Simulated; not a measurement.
# TePtSe: properties at the relaxed cell

The task, for TePtSe: relax it again with other functionals.

Method: DFT PBE+D3(BJ), scalar-relativistic, plane waves, PAW.

## Step 1: The starting structure

Symmetry: P3m1, No. 156, trigonal system. Conventional cell: a = 3.923 Å, b = 3.923 Å, c = 4.911 Å, α = 90.00°, β = 90.00°, γ = 120.00°. Around Te (site symmetry 3m) lie 3 Pt at 2.66 Å. Around Pt (site symmetry 3m) lie 3 Se at 2.59 Å and 3 Te at 2.66 Å. Se (site symmetry 3m) is surrounded by 3 Pt at 2.59 Å.

As a file:

```cif
data_structure
_symmetry_space_group_name_H-M 'P3m1'
_symmetry_Int_Tables_number 156
_cell_length_a 3.9228
_cell_length_b 3.9228
_cell_length_c 4.9111
_cell_angle_alpha 90.000
_cell_angle_beta 90.000
_cell_angle_gamma 120.000
_cell_volume 65.45
loop_
_atom_site_label
_atom_site_type_symbol
_atom_site_symmetry_multiplicity
_atom_site_Wyckoff_symbol
_atom_site_fract_x
_atom_site_fract_y
_atom_site_fract_z
_atom_site_occupancy
Te1 Te 1 a 0.00000 0.00000 0.27352 1
Pt1 Pt 1 b 0.33333 0.66667 0.99069 1
Se1 Se 1 c 0.66667 0.33333 0.73579 1
```

It goes back to an entry of the Materials Project, which need not be the stable form.

This cell was relaxed beforehand with the same method: volume 21.82 Å³/atom, gap on the mesh none (metal).

## Step 2: The cell under PBEsol

Input file input.yaml:

```yaml
crystal:
  lattice:
    - [3.9227534469, 0.0, 0.0]
    - [-1.9613767234, 3.3972041378, 0.0]
    - [0.0, 0.0, 4.9110848581]
  atoms:
    - { symbol: Te, position: [0.0, 0.0, 0.2735212993] }
    - { symbol: Pt, position: [0.3333333333, 0.6666666667, 0.9906915306] }
    - { symbol: Se, position: [0.6666666667, 0.3333333333, 0.73578617] }
basis:
  ecutwfc: 420
kpoints:
  mp_grid: { grid: [12, 12, 8] }
hamiltonian:
  xc: pbesol
scf:
  occupations: { method: gaussian, width: 0.1 }
output:
  forces: true
  stress: true
  eigenvalues: true
relax:
  adjacent_minimum: "off"
  f_tol: 0.005
  max_steps: 50
  cell: { stress_tol: 0.05 }
```

Output:

```text
Warning: RAYON_NUM_THREADS=1 ignored (pool sized by the plan → 1); use --threads N
Engine: dft, aarch64-unknown-linux-gnu
Pseudopotentials: kind: paw
Pseudopotential: Te, paw, valence charge 16, recommended cutoff 420 eV (normal), Te.paw
Pseudopotential: Pt, paw, valence charge 18, recommended cutoff 420 eV (normal), Pt.paw
Pseudopotential: Se, paw, valence charge 16, recommended cutoff 420 eV (normal), Se.paw
Functional definition: PBEsol
  exchange = pbesol_x
  correlation = pbesol_c
Crystal: 3 atoms, lattice volume = 65.447 Å³
Basis set: ecut = 420 eV, 1277 PW (Γ), exchange–correlation on 54×54×72 points (8 copies of the dense FFT grid, shifted against one another)
Bands: 30, of which v1, the nominal top of the filled ones, is band 25 counted from 1 (24 counted from 0)
Symmetry: 6 space group operations
Space group: P3m1 (ITA 156), of the structure as read, at distance tolerance 4.0e-5 Å
k-points: 131 of 1152 (time reversal used)
Non-local potential: Te, projectors of the file, l = 0: 2, l = 1: 2, l = 2: 2, l = 3: 2
Non-local potential: Pt, projectors of the file, l = 0: 3, l = 1: 2, l = 2: 2, l = 3: 1
Non-local potential: Se, projectors of the file, l = 0: 2, l = 1: 2, l = 2: 3, l = 3: 1
PAW form: soft (Blöchl's): semilocal exchange-correlation on the pseudo side does not see the compensation charge
PAW frozen core: Te, regenerated for the run's functional, and the local potential with it (the file was generated under x = pbe(κ = 0.804, μ = 0.2195149727645171), c = pbe(β = 0.06672455060314922))
PAW frozen core: Pt, regenerated for the run's functional, and the local potential with it (the file was generated under x = pbe(κ = 0.804, μ = 0.2195149727645171), c = pbe(β = 0.06672455060314922))
PAW frozen core: Se, regenerated for the run's functional, and the local potential with it (the file was generated under x = pbe(κ = 0.804, μ = 0.2195149727645171), c = pbe(β = 0.06672455060314922))
PAW one-centre angular grid: Te, 590 points (default); XC on 64 Gauss nodes
PAW one-centre angular grid: Pt, 590 points (default); XC on 64 Gauss nodes
PAW one-centre angular grid: Se, 590 points (default); XC on 64 Gauss nodes
Initial density: superposition of atomic densities (neutral atoms: chi_scale 0, normalization atom), corrected by the library's trained network
Initial wavefunctions: pseudopotential atomic-orbital guess
Functional: x = pbesol(κ = 0.804, μ = 0.12345679012345678), c = pbesol(β = 0.046)
SCF iter   1: F=—  HF=-24710.743591 eV  |F-HF|=—  |Δ(HF+E_count)|=         —  Δρ=4.75e-3  dr2=1.73e-2  ethr=1.77e-3  ⟨swp⟩=6.0  Hψ=16263  notcnv=0
preconditioner: auto → LDOS  [metal: Δε(μ)=0.029 eV  Ē_g=9.424 eV  σ=0.100 eV  W_gap=0.16  n_scr=22 (ndim 8)  ℏωp=21.5 eV  f_vac=0.012  D(μ)=1.07/eV (n_scr^D=2)  β→1.0]
SCF iter   2: F=—  HF=-24710.742465 eV  |F-HF|=—  |Δ(HF+E_count)|=   1.13e-3  Δρ=3.19e-3  dr2=7.80e-3  ethr=3.46e-5  ⟨swp⟩=2.0  Hψ=8639  notcnv=0  defer=77
preconditioner: auto → Kerker (q_TF=auto, 2.609 Å⁻¹)  [metal: Δε(μ)=0.028 eV  Ē_g=9.440 eV  σ=0.100 eV  W_gap=0.16  n_scr=22 (ndim 8)  ℏωp=21.5 eV  f_vac=0.010  D(μ)=1.10/eV (n_scr^D=2)  β→0.5]
SCF iter   3: F=—  HF=-24710.739506 eV  |F-HF|=—  |Δ(HF+E_count)|=   2.96e-3  Δρ=6.25e-4  dr2=2.30e-4  ethr=1.56e-5  ⟨swp⟩=2.7  Hψ=6477  notcnv=0  defer=77
SCF iter   4: F=—  HF=-24710.739526 eV  |F-HF|=—  |Δ(HF+E_count)|=   2.03e-5  Δρ=1.70e-4  dr2=4.65e-5  ethr=4.61e-7  ⟨swp⟩=2.3  Hψ=5699  notcnv=0  defer=77
SCF iter   5: F=—  HF=-24710.739532 eV  |F-HF|=—  |Δ(HF+E_count)|=   5.93e-6  Δρ=8.85e-5  dr2=9.30e-6  ethr=9.29e-8  ⟨swp⟩=2.0  Hψ=6502  notcnv=0  defer=77
SCF iter   6: F=—  HF=-24710.739532 eV  |F-HF|=—  |Δ(HF+E_count)|=   2.64e-8  Δρ=2.60e-5  dr2=6.83e-7  ethr=1.86e-8  ⟨swp⟩=2.0  Hψ=5019  notcnv=0  defer=77
SCF iter   7: F=-24710.739532 eV  HF=-24710.739532 eV  |F-HF|=1.40e-8  |Δ(HF+E_count)|=   6.67e-8  Δρ=1.13e-5  dr2=9.50e-8  ethr=2.00e-10  ⟨swp⟩=8.3  Hψ=18645  notcnv=0
SCF 1 converged in 7 iterations: F = -24710.739532 eV  dr2 = 9.50e-8
relax step   1: F+E_penalty+E_count = -24710.73953179 eV  Δ(F+E_penalty+E_count) = +0.000e0 eV  max|allowed force component| = 2.221e-1 eV/Å  Δτ_max = 0.0000 Å  P = -0.996 GPa  Ω = 65.447 Å³  (7 SCF iters, dr2 threshold 1.00e-7 eV, accepted)
Crystal: 3 atoms, lattice volume = 66.106 Å³
Basis set: ecut = 420 eV, 1313 PW (Γ), exchange–correlation on 54×54×72 points (8 copies of the dense FFT grid, shifted against one another)
Initial density: handed on by an earlier stage of this run
Initial wavefunctions: those handed on with the density
iter 1 solved again at ethr=2.98e-5 eV; its pass at ethr=3.10e-3 eV (dr2=1.49e-2 eV) is discarded
SCF iter   1: F=—  HF=-24710.724529 eV  |F-HF|=—  |Δ(HF+E_count)|=         —  Δρ=5.14e-3  dr2=1.38e-2  ethr=2.98e-5  ⟨swp⟩=1.2  Hψ=19549  notcnv=0
preconditioner: auto → LDOS  [metal: Δε(μ)=0.057 eV  Ē_g=9.544 eV  σ=0.100 eV  W_gap=0.31  n_scr=22 (ndim 8)  ℏωp=21.4 eV  f_vac=0.015  D(μ)=1.00/eV (n_scr^D=2)  β→1.0]
SCF iter   2: F=—  HF=-24710.723492 eV  |F-HF|=—  |Δ(HF+E_count)|=   1.04e-3  Δρ=2.81e-3  dr2=9.14e-3  ethr=2.77e-5  ⟨swp⟩=2.0  Hψ=7325  notcnv=0
SCF iter   3: F=—  HF=-24710.720938 eV  |F-HF|=—  |Δ(HF+E_count)|=   2.55e-3  Δρ=3.29e-4  dr2=8.02e-5  ethr=1.83e-5  ⟨swp⟩=2.0  Hψ=5605  notcnv=0
SCF iter   4: F=—  HF=-24710.720939 eV  |F-HF|=—  |Δ(HF+E_count)|=   1.24e-6  Δρ=1.52e-4  dr2=1.93e-5  ethr=1.60e-7  ⟨swp⟩=2.0  Hψ=6437  notcnv=0
SCF iter   5: F=-24710.720934 eV  HF=-24710.720934 eV  |F-HF|=5.15e-8  |Δ(HF+E_count)|=   5.81e-6  Δρ=2.34e-5  dr2=2.32e-7  ethr=6.00e-10  ⟨swp⟩=5.8  Hψ=21653  notcnv=0
SCF 2 converged in 5 iterations: F = -24710.720934 eV  dr2 = 2.32e-7
relax step   2: F+E_penalty+E_count = -24710.72093364 eV  Δ(F+E_penalty+E_count) = +1.860e-2 eV  max|allowed force component| = 6.025e-1 eV/Å  Δτ_max = 0.0750 Å  P = +1.585 GPa  Ω = 66.106 Å³  energy of the carried Pulay correction = -1.524e-4 eV  (5 SCF iters, dr2 threshold 3.00e-7 eV, rejected (line search))
Crystal: 3 atoms, lattice volume = 65.542 Å³
iter 1 solved again at ethr=1.20e-5 eV; its pass at ethr=3.10e-3 eV (dr2=6.00e-3 eV) is discarded
SCF iter   1: F=—  HF=-24710.746187 eV  |F-HF|=—  |Δ(HF+E_count)|=         —  Δρ=3.65e-3  dr2=6.39e-3  ethr=1.20e-5  ⟨swp⟩=2.0  Hψ=17795  notcnv=0
preconditioner: auto → LDOS  [metal: Δε(μ)=0.041 eV  Ē_g=9.483 eV  σ=0.100 eV  W_gap=0.23  n_scr=22 (ndim 8)  ℏωp=21.5 eV  f_vac=0.010  D(μ)=1.04/eV (n_scr^D=2)  β→1.0]
SCF iter   2: F=—  HF=-24710.745684 eV  |F-HF|=—  |Δ(HF+E_count)|=   5.03e-4  Δρ=1.87e-3  dr2=4.05e-3  ethr=1.20e-5  ⟨swp⟩=2.0  Hψ=7270  notcnv=0
SCF iter   3: F=—  HF=-24710.744516 eV  |F-HF|=—  |Δ(HF+E_count)|=   1.17e-3  Δρ=2.53e-4  dr2=5.31e-5  ethr=8.09e-6  ⟨swp⟩=2.0  Hψ=6426  notcnv=0
SCF iter   4: F=—  HF=-24710.744507 eV  |F-HF|=—  |Δ(HF+E_count)|=   8.35e-6  Δρ=1.14e-4  dr2=1.00e-5  ethr=1.06e-7  ⟨swp⟩=2.0  Hψ=6482  notcnv=0
SCF iter   5: F=—  HF=-24710.744493 eV  |F-HF|=—  |Δ(HF+E_count)|=   1.44e-5  Δρ=1.69e-5  dr2=1.17e-7  ethr=2.01e-8  ⟨swp⟩=2.0  Hψ=6024  notcnv=0
SCF iter   6: F=—  HF=-24710.744498 eV  |F-HF|=—  |Δ(HF+E_count)|=   5.63e-6  Δρ=3.86e-6  dr2=8.95e-9  ethr=2.34e-10  ⟨swp⟩=2.0  Hψ=5389  notcnv=0
SCF iter   7: F=—  HF=-24710.744498 eV  |F-HF|=—  |Δ(HF+E_count)|=   1.09e-9  Δρ=1.01e-6  dr2=7.61e-10  ethr=1.79e-11  ⟨swp⟩=2.0  Hψ=6763  notcnv=0
SCF iter   8: F=—  HF=-24710.744498 eV  |F-HF|=—  |Δ(HF+E_count)|=  2.91e-11  Δρ=2.54e-7  dr2=4.59e-11  ethr=1.52e-12  ⟨swp⟩=2.2  Hψ=6522  notcnv=0
SCF iter   9: F=-24710.744498 eV  HF=-24710.744498 eV  |F-HF|=0.00e0  |Δ(HF+E_count)|=  7.28e-12  Δρ=6.85e-8  dr2=2.70e-12  ethr=1.00e-12  ⟨swp⟩=6.2  Hψ=17274  notcnv=0
SCF 3 converged in 9 iterations: F = -24710.744498 eV  dr2 = 2.70e-12
relax step   3: F+E_penalty+E_count = -24710.74449849 eV  Δ(F+E_penalty+E_count) = -4.967e-3 eV  max|allowed force component| = 2.102e-2 eV/Å  Δτ_max = 0.0209 Å  P = -0.067 GPa  Ω = 65.542 Å³  energy of the carried Pulay correction = -2.194e-5 eV  (9 SCF iters, accepted)
Crystal: 3 atoms, lattice volume = 65.559 Å³
Basis set: ecut = 420 eV, 1289 PW (Γ), exchange–correlation on 54×54×72 points (8 copies of the dense FFT grid, shifted against one another)
iter 1 solved again at ethr=4.48e-8 eV; its pass at ethr=3.10e-3 eV (dr2=2.24e-5 eV) is discarded
SCF iter   1: F=—  HF=-24710.744573 eV  |F-HF|=—  |Δ(HF+E_count)|=         —  Δρ=1.92e-4  dr2=1.47e-5  ethr=4.48e-8  ⟨swp⟩=3.0  Hψ=19446  notcnv=0
preconditioner: auto → LDOS  [metal: Δε(μ)=0.053 eV  Ē_g=9.482 eV  σ=0.100 eV  W_gap=0.29  n_scr=22 (ndim 8)  ℏωp=21.5 eV  f_vac=0.010  D(μ)=1.02/eV (n_scr^D=2)  β→1.0]
SCF iter   2: F=—  HF=-24710.744571 eV  |F-HF|=—  |Δ(HF+E_count)|=   1.81e-6  Δρ=7.78e-5  dr2=6.03e-6  ethr=2.93e-8  ⟨swp⟩=2.0  Hψ=6684  notcnv=0
SCF iter   3: F=—  HF=-24710.744569 eV  |F-HF|=—  |Δ(HF+E_count)|=   1.71e-6  Δρ=1.39e-5  dr2=1.73e-7  ethr=1.21e-8  ⟨swp⟩=2.0  Hψ=6683  notcnv=0
SCF iter   4: F=-24710.744569 eV  HF=-24710.744569 eV  |F-HF|=7.75e-9  |Δ(HF+E_count)|=   4.03e-8  Δρ=3.82e-6  dr2=1.04e-8  ethr=6.74e-11  ⟨swp⟩=6.0  Hψ=18267  notcnv=0
SCF 4 converged in 4 iterations: F = -24710.744569 eV  dr2 = 1.04e-8
relax step   4: F+E_penalty+E_count = -24710.74456930 eV  Δ(F+E_penalty+E_count) = -7.081e-5 eV  max|allowed force component| = 8.176e-3 eV/Å  Δτ_max = 0.0020 Å  P = +0.013 GPa  Ω = 65.559 Å³  energy of the carried Pulay correction = -2.606e-5 eV  (4 SCF iters, dr2 threshold 3.37e-8 eV, accepted)
Crystal: 3 atoms, lattice volume = 65.579 Å³
iter 1 solved again at ethr=3.34e-9 eV; its pass at ethr=3.10e-3 eV (dr2=1.67e-6 eV) is discarded
SCF iter   1: F=—  HF=-24710.744572 eV  |F-HF|=—  |Δ(HF+E_count)|=         —  Δρ=6.85e-5  dr2=9.56e-7  ethr=3.34e-9  ⟨swp⟩=3.0  Hψ=20148  notcnv=0
preconditioner: auto → LDOS  [metal: Δε(μ)=0.053 eV  Ē_g=9.481 eV  σ=0.100 eV  W_gap=0.29  n_scr=22 (ndim 8)  ℏωp=21.5 eV  f_vac=0.010  D(μ)=1.02/eV (n_scr^D=2)  β→1.0]
SCF iter   2: F=—  HF=-24710.744571 eV  |F-HF|=—  |Δ(HF+E_count)|=   1.59e-7  Δρ=1.29e-5  dr2=1.03e-7  ethr=1.91e-9  ⟨swp⟩=2.0  Hψ=6684  notcnv=0
SCF iter   3: F=—  HF=-24710.744571 eV  |F-HF|=—  |Δ(HF+E_count)|=   3.28e-8  Δρ=4.29e-6  dr2=1.61e-8  ethr=2.06e-10  ⟨swp⟩=2.0  Hψ=6815  notcnv=0
SCF iter   4: F=-24710.744571 eV  HF=-24710.744571 eV  |F-HF|=2.40e-10  |Δ(HF+E_count)|=   6.28e-9  Δρ=6.66e-7  dr2=3.58e-10  ethr=8.36e-12  ⟨swp⟩=5.3  Hψ=15675  notcnv=0
SCF 5 converged in 4 iterations: F = -24710.744571 eV  dr2 = 3.58e-10
relax step   5: F+E_penalty+E_count = -24710.74457143 eV  Δ(F+E_penalty+E_count) = -2.124e-6 eV  max|allowed force component| = 9.708e-4 eV/Å  Δτ_max = 0.0004 Å  P = +0.001 GPa  Ω = 65.579 Å³  energy of the carried Pulay correction = -3.059e-5 eV  (4 SCF iters, dr2 threshold 4.18e-9 eV, accepted)
Initial wavefunctions: pseudopotential atomic-orbital guess (no wavefunctions were taken with the density)
iter 1 solved again at ethr=2.16e-7 eV; its pass at ethr=3.10e-3 eV (dr2=1.08e-4 eV) is discarded
SCF iter   1: F=—  HF=-24710.744534 eV  |F-HF|=—  |Δ(HF+E_count)|=         —  Δρ=1.68e-4  dr2=3.92e-7  ethr=2.16e-7  ⟨swp⟩=3.9  Hψ=26001  notcnv=0
SCF iter   2: F=—  HF=-24710.744597 eV  |F-HF|=—  |Δ(HF+E_count)|=   6.29e-5  Δρ=2.33e-6  dr2=2.14e-9  ethr=7.84e-10  ⟨swp⟩=2.4  Hψ=7033  notcnv=0
SCF iter   3: F=—  HF=-24710.744597 eV  |F-HF|=—  |Δ(HF+E_count)|=  3.64e-12  Δρ=1.08e-6  dr2=7.14e-10  ethr=1.00e-12  ⟨swp⟩=9.0  Hψ=25595  notcnv=0
SCF iter   4: F=—  HF=-24710.744597 eV  |F-HF|=—  |Δ(HF+E_count)|=  3.06e-10  Δρ=3.46e-7  dr2=4.84e-11  ethr=1.43e-12  ⟨swp⟩=2.0  Hψ=6679  notcnv=0
SCF iter   5: F=-24710.744597 eV  HF=-24710.744597 eV  |F-HF|=3.64e-12  |Δ(HF+E_count)|=  1.09e-11  Δρ=5.78e-8  dr2=1.89e-12  ethr=1.00e-12  ⟨swp⟩=6.0  Hψ=17062  notcnv=0
SCF 6 converged in 5 iterations: F = -24710.744597 eV  dr2 = 1.89e-12
relax step   6: F+E_penalty+E_count = -24710.74459736 eV  Δ(F+E_penalty+E_count) = -2.593e-5 eV  max|allowed force component| = 9.747e-4 eV/Å  Δτ_max = 0.0000 Å  P = +0.001 GPa  Ω = 65.579 Å³  stress off target by 1.33e-3 GPa  SCF on the basis re-selected at this cell (its energy is not comparable with the rows above)  (5 SCF iters)
basis re-selected at this cell: Δ(F+E_penalty+E_count) = -2.593e-5 eV, ΔP = +0.000 GPa vs the last step (what re-selecting the basis moved, of the pressure what is left beyond the Pulay correction that the steps carried, after the strain that the cell walked since its last selection, with what the two solves' SCF thresholds leave and, on support functions, any second-order correction that the steps lacked; it is no measure of the basis error at this ecutwfc). This SCF's stress stands 1.33e-3 GPa from its target on what of the cell is left free (relax.cell.stress_tol is 5.00e-2 GPa) and its largest allowed force component is 9.75e-4 eV/Å (relax.f_tol is 5.00e-3 eV/Å): within both
SCF converged after 5 iterations
Free energy (F): -24710.744597 eV
Harris-Foulkes:  -24710.744597 eV  (|F-HF|=3.64e-12)
Internal energy: -24710.739511 eV  (E = F + TS)
E sigma→0 (E₀):  -24710.742054 eV
Entropy (-TS):   -0.005086 eV (-1.695 meV/atom)
Fermi energy:    13.786666 eV
--- Per-component energies (eV) ---
  E_band       = -812.710708
  E_kinetic    = 938.652794
  E_local      = -5443.709409  (includes V_loc(G=0)·N_el)
  E_nonlocal   = -696.824874
  E_hartree    = 2675.569620
  E_xc         = -488.071189
  E_vxc        = -506.085078  (∫ρ·V_xc dr)
  E_paw        = -15770.144766  (= ΣΔE_a)
  E_vpaw       = -455.882839  (= ΣTr[D̂ρ^β])
  E_aug_tail   = -0.000580  (compensation charges beyond the density's cutoff)
  E_ewald      = -5927.881354
  E_core_change = 1.670247  (= ΣΔE_core)
  E_smearing   = -0.005086  (= −TS)
  E_closure    = -0.000000  (closes the sum)
  Σ components = -24710.744597   (vs F -24710.744597, Δ=0.00e0)
--- Forces (eV/Å), atoms counted from 1 ---
  atom   1  Te     0.00000000    -0.00000000     0.00097474
  atom   2  Pt    -0.00000000    -0.00000000    -0.00075976
  atom   3  Se    -0.00000000     0.00000000    -0.00021493
  max |Σ_I F_I| component: 4.54e-8 eV/Å
--- Stress (GPa, compression-positive) ---
        0.000977      -0.000000       0.000000
       -0.000000       0.000977      -0.000000
        0.000000      -0.000000       0.001327
  P = ⅓ Tr σ = 0.0011 GPa (0.011 kbar)
--- Band table (eV; the first three rows and the last of 131) ---
  k-point 0: bands = ["-85.4246", "-39.6438", "-39.6438", "-39.5567", "-34.6840", "-34.6840", "-34.6830", "-34.6807", "-34.6807", "-23.7761", "-23.7761", "-23.7621", "-23.7621", "-23.7573", "-1.2472", "2.3392", "6.8544", "7.8143", "7.8143", "10.0401", "10.0401", "11.2546", "13.0155", "13.0155", "14.8766", "14.8766", "15.0057", "16.3871", "18.2144", "20.3202"]
  k-point 1: bands = ["-85.4246", "-39.6438", "-39.6438", "-39.5567", "-34.6840", "-34.6840", "-34.6830", "-34.6807", "-34.6807", "-23.7761", "-23.7761", "-23.7621", "-23.7621", "-23.7572", "-1.1775", "2.1111", "7.1516", "7.8300", "7.8300", "10.0314", "10.0314", "11.2564", "12.8796", "12.8796", "14.4933", "15.0735", "15.0735", "16.6615", "18.5488", "20.2375"]
  k-point 2: bands = ["-85.4246", "-39.6438", "-39.6438", "-39.5567", "-34.6840", "-34.6840", "-34.6830", "-34.6807", "-34.6807", "-23.7761", "-23.7761", "-23.7622", "-23.7622", "-23.7572", "-0.9792", "1.5895", "7.8686", "7.8686", "7.8690", "10.0121", "10.0121", "11.2483", "12.6074", "12.6074", "13.5356", "15.5195", "15.5195", "17.2321", "19.2108", "19.9975"]
  k-point 130: bands = ["-85.4245", "-39.6474", "-39.6473", "-39.5564", "-34.6844", "-34.6839", "-34.6830", "-34.6807", "-34.6806", "-23.7740", "-23.7735", "-23.7628", "-23.7621", "-23.7541", "0.2838", "1.9923", "7.3952", "7.5806", "7.8552", "9.3811", "9.6526", "9.7255", "10.3734", "11.1644", "11.2723", "15.9705", "16.5683", "19.5816", "20.5112", "21.3541"]
--- Relaxed structure (5 steps of the walk, 4 accepted, 1 SCFs on fresh bases) ---
  F+E_penalty+E_count = -24710.74459736 eV   max|allowed force component| = 9.747e-4 eV/Å   (the final SCF, on the basis selected at the relaxed cell)
  cell:  # Å, volume = 65.5788 Å³
    - [3.912694458801076, -2.8793438767256388e-11, 6.006821679644729e-19]
    - [-1.9563472293756021, 3.3884927985827344, -4.0253281630143013e-19]
    - [7.52023072453691e-19, -1.4773097196323218e-19, 4.946303797090703]
  atoms:
    - { symbol: Te, position: [-2.0819542941830544e-19, -1.7694075113210085e-30, 0.2690276850266667] }
    - { symbol: Pt, position: [0.33333333333333326, 0.6666666666666664, 0.9904858554921012] }
    - { symbol: Se, position: [0.6666666666666665, 0.3333333333333332, 0.7404854593812318] }
```

Run time: 2.1 min. Hardware: 1 thread of an Arm CPU, shared host; peak memory 0.5 GiB.

The steps of the relaxation:

```
step  energy from step 1 (eV/cell)  largest force component (eV/Å)  pressure (GPa)  volume (Å³)
   1                        0.0000                          0.2221           -1.00        65.45
   2                        0.0186                          0.6025            1.58        66.11
   3                       -0.0050                          0.0210           -0.07        65.54
   4                       -0.0050                          0.0082            0.01        65.56
   5                       -0.0050                          0.0010            0.00        65.58
   6                       -0.0051                          0.0010            0.00        65.58
```

Step 1 is the start. Step 6 repeats the geometry before it on a plane-wave basis chosen anew for that cell, so its energy need not be comparable with the rows above. The walk judges its steps with a correction for the finite basis (Pulay term) that this column leaves out, so accepted steps can climb here and lower ones be refused.

|  | before | after | change |
| --- | --- | --- | --- |
| a (Å) | 3.923 | 3.913 | -0.3 % |
| b (Å) | 3.923 | 3.913 | -0.3 % |
| c (Å) | 4.911 | 4.946 | +0.7 % |
| volume (Å³/atom) | 21.82 | 21.86 | +0.2 % |
| shortest distance (Å) | 2.588 | 2.575 | -0.5 % |
| space group (0.01 Å) | P3m1 | P3m1 | same |

Forces and stress were held to the start's 6 operations: a distortion of lower symmetry was not tested.

(Part 1 of 2 ends here.)
